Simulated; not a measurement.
# Ga in [Ar] 3d10 4s2 4p1: an all-electron calculation

What are the levels of neutral gallium, how large are its shells, and how does its energy divide?

Method: Dirac Kohn-Sham, LDA (Slater exchange, Perdew-Wang correlation), spin-unpolarised, spherical densities, finite nucleus; open shells fill j = l - 1/2 first. Code: a radial shooting solver on a logarithmic mesh, Libxc functionals.

**1. Starting point**

- element: gallium (Z = 31)
- charge: 0
- electrons: 31
- configuration: [Ar] 3d10 4s2 4p1
- nuclear rms radius: 3.9973 fm

**2. The run**

The run's settings:

```text
Z 31
configuration [Ar] 3d10 4s2 4p1
relativity Dirac
functional lda,pw
spin unpolarised
j_filling energy
nucleus finite rms 3.9973 fm
c 137.035999084
```

Launch:

```console
> python run_ks.py task.json out
```

The same process makes all the runs of this session.

Q: Predict the outcome of this run.

The runs gave:

| quantity | value |
| --- | --- |
| total energy | -1941.19505 hartree |
| exchange-correlation share of it | 3.74 % |
| −T/E | 1.0195 |
| highest occupied level | 4p1/2, -2.779 eV |
| most extended occupied level | 4p1/2, <r> = 3.34 bohr |
| radius at density 0.001 e/bohr³ | 4.40 bohr |
| maxima of the radial density | 3 |
| ionisation energy, NIST | 5.999 (exp.) eV |

**Reading.** The radial density shows 3 maxima for 4 occupied principal shells; where shells overlap, one shows as a shoulder or not at all. −T/E is 1.019: with relativity the kinetic term as defined here no longer equals −E. The top level binds by 2.779 eV, 46 % of the NIST ionisation energy of 5.999 eV; the potential of a semilocal functional falls off too fast, so its top eigenvalue is too shallow. Spin polarisation and multiplet splitting are left out.

**Sources of the measured values.**

From NIST: ionisation energy of Ga 5.9993 eV.

Run time: the run behind this took 0.11 s of wall time on one thread of AMD EPYC 7R43. The host was shared with other jobs, which can slow a run.
